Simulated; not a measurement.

What does AlH5O3Se do in its first 10 fs with a Nosé-Hoover thermostat, with the temperature set to 300 K?

Computed with an electronic-structure code, Gaussian basis. Level: BLYP/6-31G*.

### 1 The relaxed structure

The geometry comes from an earlier relaxation with PBE0-D4 in a triple-zeta def2 set; it is a stationary point, not always the lowest conformer.

SMILES `[OH][Al-]([OH])([OH])[SeH2+]`, 10 atoms, charge 0, spin multiplicity 1.

Atoms are counted from 1 here; the program's logs count them from 0.

Bond lengths: O1–Al2 1.710 Å, O1–H6 0.955 Å, Al2–O3 1.709 Å, Al2–O4 1.710 Å, Al2–Se5 2.674 Å, O3–H7 0.955 Å, O4–H8 0.955 Å, Se5–H9 1.468 Å, Se5–H10 1.469 Å. Angles: Al2–O1–H6 120.4°, O1–Al2–O3 118.0°, O1–Al2–O4 117.9°, O1–Al2–Se5 100.0°, O3–Al2–O4 119.4°, O3–Al2–Se5 95.6°, O4–Al2–Se5 96.2°, Al2–O3–H7 120.7°, Al2–O4–H8 120.9°, Al2–Se5–H9 95.4°, Al2–Se5–H10 95.4°, H9–Se5–H10 91.5°.

### 2 Dynamics

in.yaml

```yaml
crystal:
  periodic: [false, false, false]
  atoms:
    - {symbol: O, position_ang: [-0.977354, 0.117879, -1.430613]}
    - {symbol: Al, position_ang: [-0.101313, -0.611181, -0.156367]}
    - {symbol: O, position_ang: [1.422772, -1.295616, -0.517483]}
    - {symbol: O, position_ang: [-0.981426, -1.188176, 1.190985]}
    - {symbol: Se, position_ang: [0.870351, 1.570702, 1.046965]}
    - {symbol: H, position_ang: [-1.932737, 0.125515, -1.418153]}
    - {symbol: H, position_ang: [1.709971, -1.395927, -1.423132]}
    - {symbol: H, position_ang: [-0.651223, -1.913719, 1.717644]}
    - {symbol: H, position_ang: [-0.428729, 2.239960, 1.189506]}
    - {symbol: H, position_ang: [1.152788, 2.299364, -0.196352]}
basis:
  gaussian: {orbitals: "6-31G*"}
hamiltonian: {xc: {name: BLYP}}
md: {timestep: 0.5 fs, n_steps: 20, ensemble: nvt_nose_hoover, temperature: 300, initial_velocities: maxwell_boltzmann, seed: 747}
```

Command:

```bash
$ dft run in.yaml --threads 4 --pin off --events-out ev --progress --plain --max-ram 10444MiB
```

Output:

```text
Functional definition: BLYP
  name "BLYP"
  cite "Becke, Phys. Rev. A 38, 3098 (1988) doi:10.1103/PhysRevA.38.3098"
  cite "Lee, Yang & Parr, Phys. Rev. B 37, 785 (1988) doi:10.1103/PhysRevB.37.785"
  parameter beta = 0.0042
  parameter a = 0.04918
  parameter b = 0.132
  parameter c = 0.2533
  parameter d = 0.349
  exchange = b88_x(beta = beta)
  correlation = lyp_c(a = a, b = b, c = c, d = d)
1213 factors; their error is unknown
mean field evaluation 1: about -78145.0881 eV, gradient 1.1e2 eV
mean field evaluation 2: about -77919.6451 eV, gradient 2.7e2 eV
mean field evaluation 4: about -78163.2959 eV, gradient 2.4e1 eV
mean field evaluation 8: about -78164.4261 eV, gradient 3.1e-1 eV
mean field evaluation 16: about -78164.3655 eV, gradient 1.0e-3 eV
mean field -78164.36548027 eV, -2872.4874496899 hartree, gradient 1.6e-5 eV, S^2 0.000000; 0 other end points of the search recorded, 0 dependent functions left out
the calculation of the forces begins
reference -78164.36586411 eV, -2872.4874637960 hartree; 38, 38 occupied and 71, 71 virtual orbitals, 1213 factors
md step     0: t =     0.00 fs  T =   300.0 K  F+E_penalty+E_count = -78164.36548027 eV  E_kin = 0.310224 eV  conserved = -78164.05525627 eV  (30 SCF iters)
these checks for a lower state are left out or cut short: starts, cluster_reference, orbital_swaps, neighbouring_geometries, increment
1213 factors; their error is unknown
mean field -78164.38443380 eV, -2872.4881462193 hartree, gradient 1.3e-5 eV, S^2 0.000000; 0 other end points of the search recorded, 0 dependent functions left out
the calculation of the forces begins
reference -78164.38481775 eV, -2872.4881603294 hartree; 38, 38 occupied and 71, 71 virtual orbitals, 1213 factors
md step     1: t =     0.50 fs  T =   317.9 K  F+E_penalty+E_count = -78164.38443380 eV  E_kin = 0.328783 eV  conserved = -78164.05565097 eV  (28 SCF iters)
these checks for a lower state are left out or cut short: starts, cluster_reference, orbital_swaps, neighbouring_geometries, increment
1213 factors; their error is unknown
mean field evaluation 32: about -78164.3714 eV, gradient 1.1e-4 eV
mean field -78164.37142570 eV, -2872.4876681807 hartree, gradient 1.3e-5 eV, S^2 0.000000; 0 other end points of the search recorded, 0 dependent functions left out
the calculation of the forces begins
reference -78164.37180981 eV, -2872.4876822963 hartree; 38, 38 occupied and 71, 71 virtual orbitals, 1213 factors
md step     2: t =     1.00 fs  T =   305.9 K  F+E_penalty+E_count = -78164.37142570 eV  E_kin = 0.316369 eV  conserved = -78164.05505611 eV  (30 SCF iters)
these checks for a lower state are left out or cut short: starts, cluster_reference, orbital_swaps, neighbouring_geometries, increment
1213 factors; their error is unknown
mean field -78164.33437919 eV, -2872.4863067465 hartree, gradient 1.3e-5 eV, S^2 0.000000; 0 other end points of the search recorded, 0 dependent functions left out
the calculation of the forces begins
reference -78164.33476348 eV, -2872.4863208689 hartree; 38, 38 occupied and 71, 71 virtual orbitals, 1213 factors
md step     3: t =     1.50 fs  T =   271.2 K  F+E_penalty+E_count = -78164.33437919 eV  E_kin = 0.280417 eV  conserved = -78164.05396006 eV  (30 SCF iters)
these checks for a lower state are left out or cut short: starts, cluster_reference, orbital_swaps, neighbouring_geometries, increment
1213 factors; their error is unknown
mean field -78164.28964366 eV, -2872.4846627461 hartree, gradient 1.3e-5 eV, S^2 0.000000; 0 other end points of the search recorded, 0 dependent functions left out
the calculation of the forces begins
reference -78164.29002817 eV, -2872.4846768766 hartree; 38, 38 occupied and 71, 71 virtual orbitals, 1213 factors
md step     4: t =     2.00 fs  T =   229.0 K  F+E_penalty+E_count = -78164.28964366 eV  E_kin = 0.236781 eV  conserved = -78164.05286129 eV  (30 SCF iters)
these checks for a lower state are left out or cut short: starts, cluster_reference, orbital_swaps, neighbouring_geometries, increment
1213 factors; their error is unknown
mean field -78164.25421468 eV, -2872.4833607550 hartree, gradient 1.3e-5 eV, S^2 0.000000; 0 other end points of the search recorded, 0 dependent functions left out
the calculation of the forces begins
reference -78164.25459942 eV, -2872.4833748941 hartree; 38, 38 occupied and 71, 71 virtual orbitals, 1213 factors
md step     5: t =     2.50 fs  T =   195.5 K  F+E_penalty+E_count = -78164.25421468 eV  E_kin = 0.202122 eV  conserved = -78164.05209373 eV  (30 SCF iters)
these checks for a lower state are left out or cut short: starts, cluster_reference, orbital_swaps, neighbouring_geometries, increment
1213 factors; their error is unknown
mean field -78164.24019365 eV, -2872.4828454917 hartree, gradient 1.4e-5 eV, S^2 0.000000; 0 other end points of the search recorded, 0 dependent functions left out
the calculation of the forces begins
reference -78164.24057862 eV, -2872.4828596390 hartree; 38, 38 occupied and 71, 71 virtual orbitals, 1213 factors
md step     6: t =     3.00 fs  T =   182.2 K  F+E_penalty+E_count = -78164.24019365 eV  E_kin = 0.188373 eV  conserved = -78164.05182790 eV  (30 SCF iters)
these checks for a lower state are left out or cut short: starts, cluster_reference, orbital_swaps, neighbouring_geometries, increment
1213 factors; their error is unknown
mean field evaluation 64: about -78164.3123 eV, gradient 1.2e-3 eV
mean field -78164.25180730 eV, -2872.4832722853 hartree, gradient 1.4e-5 eV, S^2 0.000000; 0 other end points of the search recorded, 0 dependent functions left out
the calculation of the forces begins
reference -78164.25219247 eV, -2872.4832864401 hartree; 38, 38 occupied and 71, 71 virtual orbitals, 1213 factors
md step     7: t =     3.50 fs  T =   193.1 K  F+E_penalty+E_count = -78164.25180730 eV  E_kin = 0.199706 eV  conserved = -78164.05211809 eV  (30 SCF iters)
these checks for a lower state are left out or cut short: starts, cluster_reference, orbital_swaps, neighbouring_geometries, increment
1213 factors; their error is unknown
mean field -78164.28443839 eV, -2872.4844714559 hartree, gradient 1.4e-5 eV, S^2 0.000000; 0 other end points of the search recorded, 0 dependent functions left out
the calculation of the forces begins
reference -78164.28482373 eV, -2872.4844856171 hartree; 38, 38 occupied and 71, 71 virtual orbitals, 1213 factors
md step     8: t =     4.00 fs  T =   223.9 K  F+E_penalty+E_count = -78164.28443839 eV  E_kin = 0.231547 eV  conserved = -78164.05292270 eV  (30 SCF iters)
these checks for a lower state are left out or cut short: starts, cluster_reference, orbital_swaps, neighbouring_geometries, increment
1213 factors; their error is unknown
mean field -78164.32540931 eV, -2872.4859771093 hartree, gradient 1.6e-5 eV, S^2 0.000000; 0 other end points of the search recorded, 0 dependent functions left out
the calculation of the forces begins
reference -78164.32579481 eV, -2872.4859912763 hartree; 38, 38 occupied and 71, 71 virtual orbitals, 1213 factors
md step     9: t =     4.50 fs  T =   262.4 K  F+E_penalty+E_count = -78164.32540931 eV  E_kin = 0.271386 eV  conserved = -78164.05407469 eV  (30 SCF iters)
these checks for a lower state are left out or cut short: starts, cluster_reference, orbital_swaps, neighbouring_geometries, increment
1213 factors; their error is unknown
mean field -78164.35693381 eV, -2872.4871356135 hartree, gradient 1.7e-5 eV, S^2 0.000000; 0 other end points of the search recorded, 0 dependent functions left out
the calculation of the forces begins
reference -78164.35731947 eV, -2872.4871497861 hartree; 38, 38 occupied and 71, 71 virtual orbitals, 1213 factors
md step    10: t =     5.00 fs  T =   291.8 K  F+E_penalty+E_count = -78164.35693381 eV  E_kin = 0.301789 eV  conserved = -78164.05522097 eV  (30 SCF iters)
these checks for a lower state are left out or cut short: starts, cluster_reference, orbital_swaps, neighbouring_geometries, increment
1213 factors; their error is unknown
mean field evaluation 96: about -78164.3620 eV, gradient 1.7e-5 eV
mean field -78164.36197656 eV, -2872.4873209311 hartree, gradient 1.7e-5 eV, S^2 0.000000; 0 other end points of the search recorded, 0 dependent functions left out
the calculation of the forces begins
reference -78164.36236237 eV, -2872.4873351095 hartree; 38, 38 occupied and 71, 71 virtual orbitals, 1213 factors
md step    11: t =     5.50 fs  T =   296.2 K  F+E_penalty+E_count = -78164.36197656 eV  E_kin = 0.306263 eV  conserved = -78164.05581628 eV  (29 SCF iters)
these checks for a lower state are left out or cut short: starts, cluster_reference, orbital_swaps, neighbouring_geometries, increment
1213 factors; their error is unknown
mean field -78164.33274229 eV, -2872.4862465916 hartree, gradient 1.8e-5 eV, S^2 0.000000; 0 other end points of the search recorded, 0 dependent functions left out
the calculation of the forces begins
reference -78164.33312827 eV, -2872.4862607760 hartree; 38, 38 occupied and 71, 71 virtual orbitals, 1213 factors
md step    12: t =     6.00 fs  T =   268.4 K  F+E_penalty+E_count = -78164.33274229 eV  E_kin = 0.277546 eV  conserved = -78164.05532478 eV  (29 SCF iters)
these checks for a lower state are left out or cut short: starts, cluster_reference, orbital_swaps, neighbouring_geometries, increment
1213 factors; their error is unknown
mean field -78164.27835129 eV, -2872.4842477592 hartree, gradient 1.7e-5 eV, S^2 0.000000; 0 other end points of the search recorded, 0 dependent functions left out
the calculation of the forces begins
reference -78164.27873744 eV, -2872.4842619498 hartree; 38, 38 occupied and 71, 71 virtual orbitals, 1213 factors
md step    13: t =     6.50 fs  T =   217.4 K  F+E_penalty+E_count = -78164.27835129 eV  E_kin = 0.224802 eV  conserved = -78164.05370184 eV  (30 SCF iters)
these checks for a lower state are left out or cut short: starts, cluster_reference, orbital_swaps, neighbouring_geometries, increment
1213 factors; their error is unknown
mean field -78164.22458188 eV, -2872.4822717699 hartree, gradient 1.6e-5 eV, S^2 0.000000; 0 other end points of the search recorded, 0 dependent functions left out
the calculation of the forces begins
reference -78164.22496819 eV, -2872.4822859666 hartree; 38, 38 occupied and 71, 71 virtual orbitals, 1213 factors
md step    14: t =     7.00 fs  T =   167.3 K  F+E_penalty+E_count = -78164.22458188 eV  E_kin = 0.172956 eV  conserved = -78164.05179981 eV  (29 SCF iters)
these checks for a lower state are left out or cut short: starts, cluster_reference, orbital_swaps, neighbouring_geometries, increment
1213 factors; their error is unknown
mean field -78164.20052246 eV, -2872.4813876023 hartree, gradient 1.6e-5 eV, S^2 0.000000; 0 other end points of the search recorded, 0 dependent functions left out
the calculation of the forces begins
reference -78164.20090893 eV, -2872.4814018049 hartree; 38, 38 occupied and 71, 71 virtual orbitals, 1213 factors
md step    15: t =     7.50 fs  T =   144.8 K  F+E_penalty+E_count = -78164.20052246 eV  E_kin = 0.149751 eV  conserved = -78164.05096620 eV  (30 SCF iters)
these checks for a lower state are left out or cut short: starts, cluster_reference, orbital_swaps, neighbouring_geometries, increment
1213 factors; their error is unknown
mean field evaluation 128: about -78164.2187 eV, gradient 2.5e-1 eV
mean field -78164.21875971 eV, -2872.4820578090 hartree, gradient 1.6e-5 eV, S^2 0.000000; 0 other end points of the search recorded, 0 dependent functions left out
the calculation of the forces begins
reference -78164.21914634 eV, -2872.4820720174 hartree; 38, 38 occupied and 71, 71 virtual orbitals, 1213 factors
md step    16: t =     8.00 fs  T =   161.6 K  F+E_penalty+E_count = -78164.21875971 eV  E_kin = 0.167149 eV  conserved = -78164.05183022 eV  (30 SCF iters)
these checks for a lower state are left out or cut short: starts, cluster_reference, orbital_swaps, neighbouring_geometries, increment
1213 factors; their error is unknown
mean field -78164.26628578 eV, -2872.4838043598 hartree, gradient 1.8e-5 eV, S^2 0.000000; 0 other end points of the search recorded, 0 dependent functions left out
the calculation of the forces begins
reference -78164.26667255 eV, -2872.4838185734 hartree; 38, 38 occupied and 71, 71 virtual orbitals, 1213 factors
md step    17: t =     8.50 fs  T =   205.9 K  F+E_penalty+E_count = -78164.26628578 eV  E_kin = 0.212876 eV  conserved = -78164.05366339 eV  (30 SCF iters)
these checks for a lower state are left out or cut short: starts, cluster_reference, orbital_swaps, neighbouring_geometries, increment
1213 factors; their error is unknown
mean field -78164.31493253 eV, -2872.4855920948 hartree, gradient 1.2e-5 eV, S^2 0.000000; 0 other end points of the search recorded, 0 dependent functions left out
the calculation of the forces begins
reference -78164.31531943 eV, -2872.4856063131 hartree; 38, 38 occupied and 71, 71 virtual orbitals, 1213 factors
md step    18: t =     9.00 fs  T =   251.5 K  F+E_penalty+E_count = -78164.31493253 eV  E_kin = 0.260062 eV  conserved = -78164.05516996 eV  (30 SCF iters)
these checks for a lower state are left out or cut short: starts, cluster_reference, orbital_swaps, neighbouring_geometries, increment
1213 factors; their error is unknown
mean field -78164.34052757 eV, -2872.4865326954 hartree, gradient 1.5e-5 eV, S^2 0.000000; 0 other end points of the search recorded, 0 dependent functions left out
the calculation of the forces begins
reference -78164.34091460 eV, -2872.4865469183 hartree; 38, 38 occupied and 71, 71 virtual orbitals, 1213 factors
md step    19: t =     9.50 fs  T =   275.9 K  F+E_penalty+E_count = -78164.34052757 eV  E_kin = 0.285274 eV  conserved = -78164.05560800 eV  (29 SCF iters)
these checks for a lower state are left out or cut short: starts, cluster_reference, orbital_swaps, neighbouring_geometries, increment
1213 factors; their error is unknown
mean field evaluation 160: about -78164.3347 eV, gradient 1.5e-5 eV
mean field -78164.33470518 eV, -2872.4863187266 hartree, gradient 1.5e-5 eV, S^2 0.000000; 0 other end points of the search recorded, 0 dependent functions left out
the calculation of the forces begins
reference -78164.33509232 eV, -2872.4863329536 hartree; 38, 38 occupied and 71, 71 virtual orbitals, 1213 factors
1213 factors; their error is unknown
mean field -78164.33470518 eV, -2872.4863187266 hartree, gradient 1.5e-5 eV, S^2 0.000000; 1 other end points of the search recorded, 0 dependent functions left out
the calculation of the forces begins
reference -78164.33509232 eV, -2872.4863329536 hartree; 38, 38 occupied and 71, 71 virtual orbitals, 1213 factors
md step    20: t =    10.00 fs  T =   270.8 K  F+E_penalty+E_count = -78164.33470518 eV  E_kin = 0.280063 eV  conserved = -78164.05505485 eV  (32 SCF iters)
Total energy: -78164.33509232 eV, -2872.4863329536 hartree
Atom 0 at    -1.010769     0.117617    -1.476933 Å, force    -0.044048    -0.120033     0.503667 eV/Å
Atom 1 at    -0.083821    -0.618897    -0.132946 Å, force    -1.281902     0.497086    -0.863819 eV/Å
Atom 2 at     1.446526    -1.289776    -0.540117 Å, force     0.511633    -0.198903    -0.077180 eV/Å
Atom 3 at    -1.009779    -1.218869     1.204703 Å, force     0.067507    -0.553295     0.574497 eV/Å
Atom 4 at     0.873091     1.580889     1.053043 Å, force    -0.011103     0.148537    -0.147159 eV/Å
Atom 5 at    -1.987603     0.292026    -1.456062 Å, force     0.845815    -0.329814     0.242943 eV/Å
Atom 6 at     1.581022    -1.588325    -1.458773 Å, force    -0.031947     0.028645    -0.004483 eV/Å
Atom 7 at    -0.676881    -2.002383     1.709517 Å, force    -0.156490     0.526398    -0.399275 eV/Å
Atom 8 at    -0.466386     2.287095     1.117553 Å, force     0.446366    -0.045880    -0.234676 eV/Å
Atom 9 at     1.320364     2.173853    -0.269145 Å, force    -0.345831     0.047258     0.405484 eV/Å
Dipole moment:     0.077546     0.461699     0.133142 e Å
```

Run time: 22 s. Hardware: 4 threads of Arm Neoverse V2, shared host.

### 3 The trajectory

Step by step, with energies from the first frame:

```
time (fs)  T (K)  potential (meV)  conserved (meV)  O1–H6 (Å)
      0.0    300              0.0             0.00      0.955
      0.5    318            -19.0            -0.39      0.974
      1.0    306             -5.9             0.20      0.993
      1.5    271             31.1             1.30      1.009
      2.0    229             75.8             2.40      1.022
      2.5    195            111.3             3.16      1.030
      3.0    182            125.3             3.43      1.032
      3.5    193            113.7             3.14      1.028
      4.0    224             81.0             2.33      1.019
      4.5    262             40.1             1.18      1.005
      5.0    292              8.5             0.04      0.988
      5.5    296              3.5            -0.56      0.969
      6.0    268             32.7            -0.07      0.951
      6.5    217             87.1             1.55      0.935
      7.0    167            140.9             3.46      0.925
      7.5    145            165.0             4.29      0.922
      8.0    162            146.7             3.43      0.927
      8.5    206             99.2             1.59      0.938
      9.0    251             50.5             0.09      0.955
      9.5    276             25.0            -0.35      0.974
     10.0    271             30.8             0.20      0.993
```

Positions (Å) and forces (eV/Å) at 10.0 fs:

```xyz
10

O    -1.011    0.118   -1.477   -0.044   -0.120    0.504
Al   -0.084   -0.619   -0.133   -1.282    0.497   -0.864
O     1.447   -1.290   -0.540    0.512   -0.199   -0.077
O    -1.010   -1.219    1.205    0.068   -0.553    0.574
Se    0.873    1.581    1.053   -0.011    0.149   -0.147
H    -1.988    0.292   -1.456    0.846   -0.330    0.243
H     1.581   -1.588   -1.459   -0.032    0.029   -0.004
H    -0.677   -2.002    1.710   -0.156    0.526   -0.399
H    -0.466    2.287    1.118    0.446   -0.046   -0.235
H     1.320    2.174   -0.269   -0.346    0.047    0.405
```

### 4 What came out

```
                              quantity                          value
                                length             20 steps of 0.5 fs
     temperature, first and last frame                     300, 271 K
              temperature, second half  mean 232 K, from 145 to 296 K
                swing of the potential                        184 meV
largest change of the conserved energy                       4.29 meV
                        range of O1–H6               0.922 to 1.032 Å
```

The temperature starts at 300 K and ranges from 145 to 318 K; in so small a system it swings widely. The conserved energy moves by 4.29 meV, 2.3 % of the potential's swing, so the step is short enough for this stretch. O1–H6 swings most, by 0.11 Å; no bond breaks. A run of 10 fs gives no averages.
